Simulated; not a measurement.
**FH3NNbOS: single points with varied inputs**

How do the results and run time of FH3NNbOS respond when the settings are drawn wide?

Computed with an electronic-structure code, Gaussian basis. Level: the settings change from run to run.

## (1) The geometry

The geometry comes from an earlier relaxation with PBE0-D4 in a triple-zeta def2 set; it is a stationary point, not always the lowest conformer. Nb takes a core potential in def2 sets; no spin-orbit term is included.

SMILES `[NH2][Nb]([OH])([F])=[S]`, 8 atoms, charge 0, spin multiplicity 1.

Atoms are counted from 1 here; the program's logs count them from 0.

Bond lengths: N1–Nb2 1.948 Å, N1–H6 1.009 Å, N1–H7 1.012 Å, Nb2–O3 1.882 Å, Nb2–F4 1.871 Å, Nb2–S5 2.142 Å, O3–H8 0.959 Å. Angles: Nb2–N1–H6 126.3°, Nb2–N1–H7 122.7°, H6–N1–H7 110.9°, N1–Nb2–O3 109.1°, N1–Nb2–F4 110.0°, N1–Nb2–S5 106.0°, O3–Nb2–F4 108.4°, O3–Nb2–S5 111.8°, F4–Nb2–S5 111.5°, Nb2–O3–H8 131.4°.

## (2) BCCD(T)/def2-SVP

in.yaml

```yaml
crystal:
  periodic: [false, false, false]
  atoms:
    - {symbol: N, position_ang: [-0.456946, 1.382608, 0.173150]}
    - {symbol: Nb, position_ang: [0.443119, -0.283337, -0.286246]}
    - {symbol: O, position_ang: [-0.760016, -1.713684, -0.069446]}
    - {symbol: F, position_ang: [0.996274, -0.240610, -2.073533]}
    - {symbol: S, position_ang: [2.111416, -0.439527, 1.047887]}
    - {symbol: H, position_ang: [-0.133324, 2.073217, 0.833245]}
    - {symbol: H, position_ang: [-1.363216, 1.635541, -0.198847]}
    - {symbol: H, position_ang: [-0.745208, -2.471308, 0.517989]}
basis:
  gaussian: {orbitals: def2-SVP}
hamiltonian: {xc: {name: HF}}
correlation: {method: bccd_t}
```

Command:

```
> dft run in.yaml --threads 4 --pin off --events-out ev --progress --plain --max-ram 10444MiB
```

What it wrote, cut to the lines that bear on the results:

```text
Functional definition: HF
  name "HF"
  cite "Fock, Z. Phys. 61, 126 (1930) doi:10.1007/BF01340294"
  parent pbe
[...]
1039 factors; integrals over basis functions are off by at most 9.8e-4 eV
[...]
mean field -18619.97074531 eV, -684.2713038208 hartree, gradient 2.1e-6 eV, S^2 0.000000; 0 other end points of the search recorded, 0 dependent functions left out
8 core orbitals not correlated: weight in the atoms' cores, before any rotation towards them, 1.000 or more for the frozen orbitals, at most 0.000 for the correlated occupied ones
reference -18619.97074531 eV, -684.2713038208 hartree; 20, 20 occupied and 78, 78 virtual orbitals, 1039 factors
second order -27.68675420 eV of doubles, -0.00000000 eV of singles
cycle   1  -25.66951815 eV  change     2.0e0 eV  update   2.5e-1
[...]
cycle  14  -27.32623665 eV  change    1.7e-5 eV  update   7.5e-6
perturbative correction -1.40149494 eV, -0.0515039891 hartree
Total energy: -18648.69847690 eV, -685.3270284843 hartree
```

It took 8.5 s on 4 threads of Intel Xeon 6975P-C, shared host; peak memory 0.76 GiB.

## (3) RPA/def2-TZVPD

This run has unrestricted orbitals, atoms shaken by 0.15 Å.

in.yaml

```yaml
crystal:
  periodic: [false, false, false]
  atoms:
    - {symbol: N, position_ang: [-0.605577, 1.463137, -0.018206]}
    - {symbol: Nb, position_ang: [0.184572, -0.458305, -0.384313]}
    - {symbol: O, position_ang: [-1.156276, -1.696937, -0.105640]}
    - {symbol: F, position_ang: [1.111426, -0.254393, -2.058400]}
    - {symbol: S, position_ang: [1.963875, -0.477875, 1.181503]}
    - {symbol: H, position_ang: [-0.190843, 2.332767, 0.711086]}
    - {symbol: H, position_ang: [-1.448025, 1.500355, -0.112505]}
    - {symbol: H, position_ang: [-0.963426, -2.357122, 0.504617]}
basis:
  gaussian: {orbitals: def2-TZVPD}
magnetization: {spin_polarized: true, initial_magnetization: 0}
hamiltonian: {xc: {name: r2SCAN}}
correlation: {method: rpa}
```

The command is unchanged.

What it wrote, cut to the lines that bear on the results:

```text
Functional definition: r2SCAN
  name "r2SCAN"
  cite "Furness, Kaplan, Ning, Perdew & Sun, J. Phys. Chem. Lett. 11, 8208 (2020) doi:10.1021/acs.jpclett.0c02405"
  cite "Furness, Kaplan, Ning, Perdew & Sun, J. Phys. Chem. Lett. 11, 9248 (2020) doi:10.1021/acs.jpclett.0c03077"
  parent r2scan
[...]
1604 factors; integrals over basis functions are off by at most 1.1e-3 eV
[...]
mean field -18692.97953757 eV, -686.9543274492 hartree, gradient 7.7e-6 eV, S^2 0.000000; 2 other end points of the search recorded, 0 dependent functions left out
8 core orbitals not correlated: weight in the atoms' cores, before any rotation towards them, 1.000 or more for the frozen orbitals, at most 0.000 for the correlated occupied ones
reference -18627.11369950 eV, -684.5338025456 hartree; 20, 20 occupied and 202, 202 virtual orbitals, 1604 factors
Total energy: -18678.12578138 eV, -686.4084619773 hartree
```

Wall time 11 s (4 threads of Intel Xeon 6975P-C, shared host); peak memory 0.93 GiB.

⟨S²⟩ 0.000.

## (4) SPW92/x2c-TZVPPall

in.yaml

```yaml
crystal:
  periodic: [false, false, false]
  atoms:
    - {symbol: N, position_ang: [-0.456946, 1.382608, 0.173150]}
    - {symbol: Nb, position_ang: [0.443119, -0.283337, -0.286246]}
    - {symbol: O, position_ang: [-0.760016, -1.713684, -0.069446]}
    - {symbol: F, position_ang: [0.996274, -0.240610, -2.073533]}
    - {symbol: S, position_ang: [2.111416, -0.439527, 1.047887]}
    - {symbol: H, position_ang: [-0.133324, 2.073217, 0.833245]}
    - {symbol: H, position_ang: [-1.363216, 1.635541, -0.198847]}
    - {symbol: H, position_ang: [-0.745208, -2.471308, 0.517989]}
basis:
  gaussian: {orbitals: x2c-TZVPPall}
hamiltonian: {xc: {name: SPW92}}
```

The command is unchanged.

What it wrote:

```text
Functional definition: SPW92
  name "SPW92"
  cite "Dirac, Proc. Camb. Phil. Soc. 26, 376 (1930) doi:10.1017/S0305004100016108"
  cite "Slater, Phys. Rev. 81, 385 (1951) doi:10.1103/PhysRev.81.385"
  cite "Perdew & Wang, Phys. Rev. B 45, 13244 (1992) doi:10.1103/PhysRevB.45.13244"
  exchange = slater_x
  correlation = pw_c
1463 factors; their error is unknown
mean field evaluation 1: about -120892.8117 eV, gradient 1.0e2 eV
mean field evaluation 2: about -120740.0319 eV, gradient 2.7e2 eV
mean field evaluation 4: about -120898.7462 eV, gradient 7.4e1 eV
mean field evaluation 8: about -120911.0294 eV, gradient 2.5e0 eV
mean field evaluation 16: about -120911.0322 eV, gradient 1.3e-3 eV
mean field -120911.03221071 eV, -4443.3984773023 hartree, gradient 4.6e-5 eV, S^2 0.000000; 0 other end points of the search recorded, 0 dependent functions left out
reference -120911.03228076 eV, -4443.3984798765 hartree; 42, 42 occupied and 214, 214 virtual orbitals, 1463 factors
Total energy: -120911.03228076 eV, -4443.3984798765 hartree
Relativity: scalar
```

Wall time 1.3 s (4 threads of Intel Xeon 6975P-C, shared host); peak memory 0.42 GiB.

## (5) wB97X/def2-SVPD

Set apart from the defaults: high accuracy.

in.yaml, as its differences from that of step 4:

```diff
@@ -12,3 +12,5 @@
 basis:
-  gaussian: {orbitals: x2c-TZVPPall}
-hamiltonian: {xc: {name: SPW92}}
+  gaussian: {orbitals: def2-SVPD}
+hamiltonian: {xc: {name: wB97X}}
+accuracy: high
+output: {forces: true}
```

Same command.

What it wrote, cut to the lines that bear on the results:

```text
Functional definition: wB97X
  name "wB97X"
  cite "Chai & Head-Gordon, J. Chem. Phys. 128, 084106 (2008) doi:10.1063/1.2834918"
  cite "Becke, J. Chem. Phys. 107, 8554 (1997) doi:10.1063/1.475007"
[...]
  # The coefficients of nought are those of the uniform gas.
[...]
      + exact_x_lr(omega)
[...]
      + integral(e_c_pw_opposite_spin*poly(b97_u_opposite, 1, cos1, cos2, cos3, cos4))
2996 factors; integrals over basis functions are off by at most 3.4e-9 eV
603 factors; integrals over basis functions are off by at most 1.8e-9 eV
[...]
mean field -18684.91255203 eV, -686.6578711985 hartree, gradient 1.8e-8 eV, S^2 0.000000; 0 other end points of the search recorded, 0 dependent functions left out
[...]
reference -18684.91254727 eV, -686.6578710235 hartree; 28, 28 occupied and 123, 123 virtual orbitals, 2996 factors
Total energy: -18684.91254727 eV, -686.6578710235 hartree
Atom 0 at    -0.456946     1.382608     0.173150 Å, force     0.007210    -0.108848    -0.065997 eV/Å
Atom 1 at     0.443119    -0.283337    -0.286246 Å, force     0.306347     0.103934     0.469351 eV/Å
Atom 2 at    -0.760016    -1.713684    -0.069446 Å, force    -0.080008    -0.112079     0.018114 eV/Å
Atom 3 at     0.996274    -0.240610    -2.073533 Å, force     0.081965     0.008032    -0.374702 eV/Å
Atom 4 at     2.111416    -0.439527     1.047887 Å, force    -0.155271     0.004825    -0.131688 eV/Å
Atom 5 at    -0.133324     2.073217     0.833245 Å, force     0.079317     0.150902     0.144721 eV/Å
Atom 6 at    -1.363216     1.635541    -0.198847 Å, force    -0.166777     0.054294    -0.080452 eV/Å
Atom 7 at    -0.745208    -2.471308     0.517989 Å, force    -0.072782    -0.101059     0.020652 eV/Å
Dipole moment:    -0.653243     0.123181     0.191298 e Å
```

Wall time 18 s (4 threads of Intel Xeon 6975P-C, shared host); peak memory 1.2 GiB.

Largest force 0.570 eV/Å, dipole 3.32 D.

## (6) wB97X-V/def2-TZVPD

This run has charge +1, multiplicity 2.

in.yaml, as its differences from that of step 5:

```diff
@@ -12,5 +12,5 @@
 basis:
-  gaussian: {orbitals: def2-SVPD}
-hamiltonian: {xc: {name: wB97X}}
-accuracy: high
-output: {forces: true}
+  gaussian: {orbitals: def2-TZVPD}
+total_charge: 1
+magnetization: {spin_polarized: true, initial_magnetization: 1}
+hamiltonian: {xc: {name: wB97X-V}}
```

Launched as before.

What it wrote, cut to the lines that bear on the results:

```text
Functional definition: wB97X-V
  name "wB97X-V"
  cite "Mardirossian & Head-Gordon, Phys. Chem. Chem. Phys. 16, 9904 (2014) doi:10.1039/C3CP54374A"
  cite "Becke, J. Chem. Phys. 107, 8554 (1997) doi:10.1063/1.475007"
  cite "Vydrov & Van Voorhis, J. Chem. Phys. 133, 244103 (2010) doi:10.1063/1.3521275"
[...]
      + integral(e_c_pw_opposite_spin*poly(b97_u_opposite, cos0, cos1)) + vv10(b, c)
1351 factors; their error is unknown
390 factors; integrals over basis functions are off by at most 3.4e-5 eV
[...]
mean field -18683.19245203 eV, -686.5946586894 hartree, gradient 3.6e-6 eV, S^2 0.754381; 4 other end points of the search recorded, 0 dependent functions left out
reference -18683.19244904 eV, -686.5946585797 hartree; 28, 27 occupied and 202, 203 virtual orbitals, 1351 factors
Total energy: -18683.19244904 eV, -686.5946585797 hartree
```

Run time: 32 s. Hardware: 4 threads of Intel Xeon 6975P-C, shared host; peak memory 1.5 GiB.

⟨S²⟩ 0.754.

## (7) SPW92/def2-TZVP

Options: a point charge of 2.00 e beside it.

in.yaml, as its differences from that of step 6:

```diff
@@ -12,5 +12,3 @@
 basis:
-  gaussian: {orbitals: def2-TZVPD}
-total_charge: 1
-magnetization: {spin_polarized: true, initial_magnetization: 1}
-hamiltonian: {xc: {name: wB97X-V}}
+  gaussian: {orbitals: def2-TZVP, point_charges: [{charge: 2.00, position_ang: [6.655, -0.547, -0.701]}]}
+hamiltonian: {xc: {name: SPW92}}
```

Same command.

What it wrote:

```text
Functional definition: SPW92
  name "SPW92"
  cite "Dirac, Proc. Camb. Phil. Soc. 26, 376 (1930) doi:10.1017/S0305004100016108"
  cite "Slater, Phys. Rev. 81, 385 (1951) doi:10.1103/PhysRev.81.385"
  cite "Perdew & Wang, Phys. Rev. B 45, 13244 (1992) doi:10.1103/PhysRevB.45.13244"
  exchange = slater_x
  correlation = pw_c
1173 factors; their error is unknown
mean field evaluation 1: about -18596.1903 eV, gradient 1.0e2 eV
mean field evaluation 2: about -18402.5635 eV, gradient 3.0e2 eV
mean field evaluation 4: about -18607.6822 eV, gradient 5.6e1 eV
mean field evaluation 8: about -18614.8904 eV, gradient 2.1e0 eV
mean field evaluation 16: about -18614.8921 eV, gradient 3.5e-3 eV
mean field -18614.89210117 eV, -684.0846670910 hartree, gradient 4.8e-5 eV, S^2 0.000000; 0 other end points of the search recorded, 0 dependent functions left out
reference -18614.89217311 eV, -684.0846697348 hartree; 28, 28 occupied and 160, 160 virtual orbitals, 1173 factors
Total energy: -18614.89217311 eV, -684.0846697348 hartree
```

It took 0.7 s on 4 threads of Intel Xeon 6975P-C, shared host.

## (8) wB97M-V/def2-SVP

Set apart from the defaults: charge +1, multiplicity 2, the search for lower states set to full.

in.yaml, as its differences from that of step 7:

```diff
@@ -12,3 +12,7 @@
 basis:
-  gaussian: {orbitals: def2-TZVP, point_charges: [{charge: 2.00, position_ang: [6.655, -0.547, -0.701]}]}
-hamiltonian: {xc: {name: SPW92}}
+  gaussian: {orbitals: def2-SVP}
+total_charge: 1
+magnetization: {spin_polarized: true, initial_magnetization: 1}
+hamiltonian: {xc: {name: wB97M-V}}
+scf: {lower_state_search: full}
+output: {forces: true}
```

Same command.

What it wrote, cut to the lines that bear on the results:

```text
Functional definition: wB97M-V
  name "wB97M-V"
  cite "Mardirossian & Head-Gordon, J. Chem. Phys. 144, 214110 (2016) doi:10.1063/1.4952647"
  cite "Becke, J. Chem. Phys. 107, 8554 (1997) doi:10.1063/1.475007"
  cite "Vydrov & Van Voorhis, J. Chem. Phys. 133, 244103 (2010) doi:10.1063/1.3521275"
  # Of w^i u^j: cxij and so on, Table III.
[...]
  gx(w, u) = 1 - cx + cx01*u + cx10*w
  gss(w, u) = css00 + css04*u^4 + css10*w + css20*w^2 + css43*w^4*u^3
  gos(w, u) = cos00 + cos10*w + (cos20 + cos21*u)*w^2 + (cos60 + cos61*u)*w^6
[...]
      + integral(e_c_pw_mod_opposite_spin*gos(b97_w_opposite, b97_u_opposite)) + vv10(b, c)
1039 factors; integrals over basis functions are off by at most 9.8e-4 eV
270 factors; integrals over basis functions are off by at most 6.6e-6 eV
[...]
mean field -18671.28832581 eV, -686.1571901196 hartree, gradient 9.8e-6 eV, S^2 0.753307; 13 other end points of the search recorded, 0 dependent functions left out
[...]
reference -18671.28841359 eV, -686.1571933457 hartree; 28, 27 occupied and 78, 79 virtual orbitals, 1039 factors
Total energy: -18671.28841359 eV, -686.1571933457 hartree
Atom 0 at    -0.456946     1.382608     0.173150 Å, force     0.910623    -1.724971    -0.398905 eV/Å
Atom 1 at     0.443119    -0.283337    -0.286246 Å, force    -4.344176     0.322917    -3.642416 eV/Å
Atom 2 at    -0.760016    -1.713684    -0.069446 Å, force     1.303162     1.759835    -0.284488 eV/Å
Atom 3 at     0.996274    -0.240610    -2.073533 Å, force    -0.291935     0.006987     1.439376 eV/Å
Atom 4 at     2.111416    -0.439527     1.047887 Å, force     3.109454    -0.282502     2.406825 eV/Å
Atom 5 at    -0.133324     2.073217     0.833245 Å, force     0.200090     0.513366     0.353849 eV/Å
Atom 6 at    -1.363216     1.635541    -0.198847 Å, force    -0.550833     0.120126    -0.189287 eV/Å
Atom 7 at    -0.745208    -2.471308     0.517989 Å, force    -0.336384    -0.715758     0.315046 eV/Å
Dipole moment:    -0.149804     0.115640     0.718777 e Å
```

Run time: 45 s. Hardware: 4 threads of Intel Xeon 6975P-C, shared host; peak memory 0.79 GiB.

Largest force 5.678 eV/Å, ⟨S²⟩ 0.753.

## (9) HF/def2-TZVPP

Options: atoms shaken by 0.08 Å.

in.yaml

```yaml
crystal:
  periodic: [false, false, false]
  atoms:
    - {symbol: N, position_ang: [-0.369450, 1.504357, 0.114996]}
    - {symbol: Nb, position_ang: [0.330864, -0.202080, -0.198027]}
    - {symbol: O, position_ang: [-0.848619, -1.678906, -0.073426]}
    - {symbol: F, position_ang: [0.874258, -0.223971, -2.164167]}
    - {symbol: S, position_ang: [2.182550, -0.431727, 1.038735]}
    - {symbol: H, position_ang: [-0.197371, 2.000023, 0.953123]}
    - {symbol: H, position_ang: [-1.314047, 1.612818, -0.330066]}
    - {symbol: H, position_ang: [-0.743237, -2.563316, 0.532859]}
basis:
  gaussian: {orbitals: def2-TZVPP}
hamiltonian: {xc: {name: HF}}
output: {forces: true}
```

Launched as before.

What it wrote, cut to the lines that bear on the results:

```text
Functional definition: HF
  name "HF"
  cite "Fock, Z. Phys. 61, 126 (1930) doi:10.1007/BF01340294"
  parent pbe
[...]
1548 factors; their error is unknown
[...]
mean field -18630.85999417 eV, -684.6714763353 hartree, gradient 2.7e-5 eV, S^2 0.000000; 0 other end points of the search recorded, 0 dependent functions left out
[...]
reference -18630.85999417 eV, -684.6714763353 hartree; 28, 28 occupied and 205, 205 virtual orbitals, 1548 factors
Total energy: -18630.85999417 eV, -684.6714763353 hartree
Atom 0 at    -0.369450     1.504357     0.114996 Å, force    -2.823398     0.489550    -0.616746 eV/Å
Atom 1 at     0.330864    -0.202080    -0.198027 Å, force     4.928043    -3.125517    -2.962358 eV/Å
Atom 2 at    -0.848619    -1.678906    -0.073426 Å, force     0.642448    -3.471812     3.270206 eV/Å
Atom 3 at     0.874258    -0.223971    -2.164167 Å, force    -1.090600     0.129917     3.292543 eV/Å
Atom 4 at     2.182550    -0.431727     1.038735 Å, force    -2.551922     0.306789    -1.248262 eV/Å
Atom 5 at    -0.197371     2.000023     0.953123 Å, force    -0.275370     0.801664     0.095250 eV/Å
Atom 6 at    -1.314047     1.612818    -0.330066 Å, force     1.668026     0.523677     1.199586 eV/Å
Atom 7 at    -0.743237    -2.563316     0.532859 Å, force    -0.497227     4.345732    -3.030221 eV/Å
Dipole moment:    -0.975679     0.177591     0.517059 e Å
```

Wall time 3 s (4 threads of Intel Xeon 6975P-C, shared host); peak memory 0.67 GiB.

Largest force 6.544 eV/Å, dipole 5.37 D.

## (10) B3LYP/cc-pVTZ-DK

This run has D3(BJ) with three-body dispersion, high accuracy.

in.yaml

```yaml
crystal:
  periodic: [false, false, false]
  atoms:
    - {symbol: N, position_ang: [-0.456946, 1.382608, 0.173150]}
    - {symbol: Nb, position_ang: [0.443119, -0.283337, -0.286246]}
    - {symbol: O, position_ang: [-0.760016, -1.713684, -0.069446]}
    - {symbol: F, position_ang: [0.996274, -0.240610, -2.073533]}
    - {symbol: S, position_ang: [2.111416, -0.439527, 1.047887]}
    - {symbol: H, position_ang: [-0.133324, 2.073217, 0.833245]}
    - {symbol: H, position_ang: [-1.363216, 1.635541, -0.198847]}
    - {symbol: H, position_ang: [-0.745208, -2.471308, 0.517989]}
basis:
  gaussian: {orbitals: cc-pVTZ-DK}
hamiltonian: {xc: {name: B3LYP}, dispersion: d3bjatm}
accuracy: high
output: {forces: true}
```

The command is unchanged.

What it wrote, cut to the lines that bear on the results:

```text
Functional definition: B3LYP
  name "B3LYP"
  cite "Stephens, Devlin, Chabalowski & Frisch, J. Phys. Chem. 98, 11623 (1994) doi:10.1021/j100096a001"
  cite "Becke, Phys. Rev. A 38, 3098 (1988) doi:10.1103/PhysRevA.38.3098"
  cite "Lee, Yang & Parr, Phys. Rev. B 37, 785 (1988) doi:10.1103/PhysRevB.37.785"
  cite "Vosko, Wilk & Nusair, Can. J. Phys. 58, 1200 (1980) doi:10.1139/p80-159"
[...]
4174 factors; integrals over basis functions are off by at most 5.7e-9 eV
[...]
mean field -121116.42288435 eV, -4450.9464453398 hartree, gradient 1.8e-8 eV, S^2 0.000000; 0 other end points of the search recorded, 0 dependent functions left out
[...]
reference -121116.42293254 eV, -4450.9464471109 hartree; 42, 42 occupied and 201, 201 virtual orbitals, 4174 factors
Total energy: -121116.79147771 eV, -4450.9599908961 hartree
Relativity: scalar
Atom 0 at    -0.456946     1.382608     0.173150 Å, force    -0.151503     0.289269     0.081031 eV/Å
Atom 1 at     0.443119    -0.283337    -0.286246 Å, force    -0.031022     0.022428    -0.047867 eV/Å
Atom 2 at    -0.760016    -1.713684    -0.069446 Å, force    -0.273294    -0.263955    -0.008097 eV/Å
Atom 3 at     0.996274    -0.240610    -2.073533 Å, force     0.112244     0.005013    -0.375812 eV/Å
Atom 4 at     2.111416    -0.439527     1.047887 Å, force     0.383671    -0.031329     0.295795 eV/Å
Atom 5 at    -0.133324     2.073217     0.833245 Å, force    -0.011028     0.027543     0.007587 eV/Å
Atom 6 at    -1.363216     1.635541    -0.198847 Å, force    -0.020621     0.022216     0.000454 eV/Å
Atom 7 at    -0.745208    -2.471308     0.517989 Å, force    -0.008447    -0.071185     0.046909 eV/Å
Dipole moment:    -0.621111     0.112975     0.204998 e Å
```

Wall time 28 s (4 threads of Intel Xeon 6975P-C, shared host); peak memory 1.9 GiB.

Largest force 0.485 eV/Å, dipole 3.19 D.

## (11) All runs side by side

```
             level  charge  multiplicity               geometry  functions  energy (eV)   time
  BCCD(T)/def2-SVP       0             1                relaxed        106   -18648.698  8.5 s
    RPA/def2-TZVPD       0             1                 shaken        230   -18678.126   11 s
SPW92/x2c-TZVPPall       0             1                relaxed        256  -120911.032  1.3 s
   wB97X/def2-SVPD       0             1                relaxed        151   -18684.913   18 s
wB97X-V/def2-TZVPD       1             2                relaxed        230   -18683.192   32 s
   SPW92/def2-TZVP       0             1  relaxed, point charge        188   -18614.892  0.7 s
  wB97M-V/def2-SVP       1             2                relaxed        106   -18671.288   45 s
     HF/def2-TZVPP       0             1                 shaken        233   -18630.860    3 s
  B3LYP/cc-pVTZ-DK       0             1                relaxed        243  -121116.791   28 s
```

## (12) Outcome

```
                                         quantity                   value
                                             runs                       9
                                         quickest  SPW92/def2-TZVP, 0.7 s
                                          slowest  wB97M-V/def2-SVP, 45 s
spread of total energies, same state and geometry             102468.1 eV
                  dipole, same state and geometry          3.19 to 3.32 D
```

What this shows: Run time spans a factor of 64, from SPW92/def2-TZVP to wB97M-V/def2-SVP. The jobs differ in tasks and options as well as level. The totals spread over 102468 eV; they can't be compared across methods or bases. Some of these runs are scalar-relativistic and others not, which shifts the totals of all-electron atoms past neon by eV; core potentials, where a basis has them, take the core out of the total altogether. At the PBE0-D4/def2-TZVP geometry and in the same state, runs without warnings or point charges leave forces up to 0.57 eV/Å (wB97X/def2-SVPD), against 6.5 eV/Å where the atoms were moved.
